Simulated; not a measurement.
# [NdCl6]3- (quartet): one molecule under many settings

How do the results and run time of [NdCl6]3- (quartet) respond when the settings are drawn wide?

The runs use an electronic-structure code, Gaussian basis; the settings change from run to run.

### Step 1. The relaxed structure

The structure was relaxed beforehand with PBE-D4/def2-SVP. Nd takes a core potential in def2 sets; no spin-orbit term is included.

7 atoms, charge -3, spin multiplicity 4.

Atoms are counted from 1 here; the program's logs count them from 0.

Bond lengths: Nd1–Cl2 2.794 Å, Nd1–Cl3 2.794 Å, Nd1–Cl4 2.794 Å, Nd1–Cl5 2.793 Å, Nd1–Cl6 2.793 Å, Nd1–Cl7 2.794 Å. Angles: Cl2–Nd1–Cl3 179.9°, Cl2–Nd1–Cl4 89.9°, Cl2–Nd1–Cl5 90.0°, Cl2–Nd1–Cl6 90.0°, Cl2–Nd1–Cl7 90.0°, Cl3–Nd1–Cl4 90.1°, Cl3–Nd1–Cl5 89.9°, Cl3–Nd1–Cl6 90.0°, Cl3–Nd1–Cl7 90.0°, Cl4–Nd1–Cl5 179.9°, Cl4–Nd1–Cl6 90.1°, Cl4–Nd1–Cl7 89.9°, Cl5–Nd1–Cl6 90.1°, Cl5–Nd1–Cl7 90.0°, Cl6–Nd1–Cl7 179.9°.

### Step 2. HF/def2-mTZVPP

This run has restricted open-shell orbitals, atoms shaken by 0.03 Å.

Contents of in.yaml:

```yaml
crystal:
  periodic: [false, false, false]
  atoms:
    - {symbol: Nd, position_ang: [0.041527, -0.028313, 0.019221]}
    - {symbol: Cl, position_ang: [-0.035397, 0.001415, 2.798872]}
    - {symbol: Cl, position_ang: [-0.009973, -0.031903, -2.803524]}
    - {symbol: Cl, position_ang: [2.786027, 0.040879, 0.049078]}
    - {symbol: Cl, position_ang: [-2.809335, 0.003161, -0.049663]}
    - {symbol: Cl, position_ang: [-0.004954, 2.775216, -0.001345]}
    - {symbol: Cl, position_ang: [0.069127, -2.798128, 0.031581]}
basis:
  gaussian: {orbitals: def2-mTZVPP}
total_charge: -3
magnetization: {spin_polarized: false, initial_magnetization: 3}
hamiltonian: {xc: {name: HF}}
```

On the command line:

```bash
> dft run in.yaml --threads 4 --pin off --events-out ev --progress --plain --max-ram 6963MiB
```

Output, shortened:

```text
Functional definition: HF
  name "HF"
  cite "Fock, Z. Phys. 61, 126 (1930) doi:10.1007/BF01340294"
  parent pbe
[...]
2148 factors; integrals over basis functions are off by at most 1.6e-4 eV
[...]
mean field -90262.93681458 eV, -3317.1017455198 hartree, gradient 6.3e-6 eV, S^2 3.750000; 4 other end points of the search recorded, 0 dependent functions left out
reference -90262.93681458 eV, -3317.1017455198 hartree; 70, 67 occupied and 161, 164 virtual orbitals, 2148 factors
Total energy: -90262.93681458 eV, -3317.1017455198 hartree
```

Run time: 6.6 min. Hardware: 4 threads of Arm Neoverse V2, shared host; peak memory 1.8 GiB.

### Step 3. PBE0/ANO-RCC-VTZP

Set apart from the defaults: charge -4, multiplicity 1, unrestricted orbitals, relativity set to none.

Contents of in.yaml:

```yaml
crystal:
  periodic: [false, false, false]
  atoms:
    - {symbol: Nd, position_ang: [-0.000236, 0.000635, -0.000288]}
    - {symbol: Cl, position_ang: [-0.021137, -0.000973, 2.793313]}
    - {symbol: Cl, position_ang: [0.016822, 0.004530, -2.793883]}
    - {symbol: Cl, position_ang: [2.793646, 0.006784, 0.023226]}
    - {symbol: Cl, position_ang: [-2.793376, -0.010930, -0.022914]}
    - {symbol: Cl, position_ang: [-0.008878, 2.793591, 0.003599]}
    - {symbol: Cl, position_ang: [0.013159, -2.793637, -0.003041]}
basis:
  gaussian: {orbitals: ANO-RCC-VTZP}
total_charge: -4
magnetization: {spin_polarized: true, initial_magnetization: 0}
hamiltonian: {xc: {name: PBE0}, pseudopotentials: {relativity: none}}
scf: {omitted_lower_state_checks: [starts]}
```

The command is unchanged.

Output, shortened:

```text
Functional definition: PBE0
  name "PBE0"
  cite "Adamo & Barone, J. Chem. Phys. 110, 6158 (1999) doi:10.1063/1.478522"
  cite "Perdew, Burke & Ernzerhof, Phys. Rev. Lett. 77, 3865 (1996) doi:10.1103/PhysRevLett.77.3865"
  parent pbe
[...]
2217 factors; integrals over basis functions are off by at most 6.3e-4 eV
[...]
mean field -313642.71745355 eV, -11526.1572717485 hartree, gradient 5.1e-6 eV, S^2 2.000724; 0 other end points of the search recorded, 0 dependent functions left out
reference -313642.71750853 eV, -11526.1572737689 hartree; 83, 83 occupied and 225, 225 virtual orbitals, 2217 factors
WARN: the results are in doubt because the basis set is contracted for relativity, which is off
Total energy: -313642.71750853 eV, -11526.1572737689 hartree
In doubt: the basis set is contracted for relativity, which is off
Checks for a lower state left out: starts
```

Run time: 15 min. Hardware: 4 threads of Arm Neoverse V2, shared host; peak memory 3.9 GiB.

⟨S²⟩ 2.001. The spin excess of 2.00 shows a contaminated determinant. The log holds a warning on this run.

### Step 4. PBE/def2-SVP

This run has the search for lower states set to full.

Edit in.yaml of step 3 so:

```diff
@@ -11,6 +11,7 @@
 basis:
-  gaussian: {orbitals: ANO-RCC-VTZP}
-total_charge: -4
-magnetization: {spin_polarized: true, initial_magnetization: 0}
-hamiltonian: {xc: {name: PBE0}, pseudopotentials: {relativity: none}}
-scf: {omitted_lower_state_checks: [starts]}
+  gaussian: {orbitals: def2-SVP}
+total_charge: -3
+magnetization: {spin_polarized: true, initial_magnetization: 3}
+hamiltonian: {xc: {name: PBE}}
+scf: {lower_state_search: full}
+output: {forces: true}
```

Same command.

Output, shortened:

```text
Functional definition: PBE
  name "PBE"
  cite "Perdew, Burke & Ernzerhof, Phys. Rev. Lett. 77, 3865 (1996) doi:10.1103/PhysRevLett.77.3865"
  parent pbe
[...]
1804 factors; their error is unknown
[...]
mean field -90364.51815543 eV, -3320.8347909418 hartree, gradient 6.0e-6 eV, S^2 3.772326; 15 other end points of the search recorded, 0 dependent functions left out
[...]
reference -90364.51823752 eV, -3320.8347939586 hartree; 70, 67 occupied and 116, 119 virtual orbitals, 1804 factors
Total energy: -90364.51823752 eV, -3320.8347939586 hartree
Atom 0 at    -0.000236     0.000635    -0.000288 Å, force     0.003381    -0.007406     0.001898 eV/Å
Atom 1 at    -0.021137    -0.000973     2.793313 Å, force    -0.002131    -0.000557     0.073356 eV/Å
Atom 2 at     0.016822     0.004530    -2.793883 Å, force     0.003503     0.000335    -0.073524 eV/Å
Atom 3 at     2.793646     0.006784     0.023226 Å, force     0.072369     0.002945    -0.002119 eV/Å
Atom 4 at    -2.793376    -0.010930    -0.022914 Å, force    -0.074895     0.000041     0.001302 eV/Å
Atom 5 at    -0.008878     2.793591     0.003599 Å, force    -0.000184     0.075885    -0.000725 eV/Å
Atom 6 at     0.013159    -2.793637    -0.003041 Å, force    -0.002042    -0.071242    -0.000188 eV/Å
Dipole moment:    -0.000960     0.002063    -0.000484 e Å
```

Run time: 2.2 min. Hardware: 4 threads of Arm Neoverse V2, shared host; peak memory 0.79 GiB.

Largest force 0.076 eV/Å, ⟨S²⟩ 3.772.

### Step 5. The runs in one table

| level | charge | multiplicity | geometry | functions | energy (eV) | time |
| --- | --- | --- | --- | --- | --- | --- |
| HF/def2-mTZVPP | -3 | 4 | shaken | 231 | -90262.937 | 6.6 min |
| PBE0/ANO-RCC-VTZP | -4 | 1 | relaxed | 308 | -313642.718 | 15 min |
| PBE/def2-SVP | -3 | 4 | relaxed | 186 | -90364.518 | 2.2 min |

### Step 6. Outcome

| quantity | value |
| --- | --- |
| runs | 3 |
| quickest | PBE/def2-SVP, 2.2 min |
| slowest | PBE0/ANO-RCC-VTZP, 15 min |

What this shows: The runs differ in state or geometry as well as level, so their energies can't be set against each other. PBE0/ANO-RCC-VTZP took 7 times as long as PBE/def2-SVP. The jobs differ in tasks and options as well as level. At the PBE-D4/def2-SVP geometry and in the same state, the sound runs without point charges leave forces up to 0.08 eV/Å (PBE/def2-SVP).

A small anion of this charge may not be bound in the gas phase; the finite basis can hold electrons that would leave.
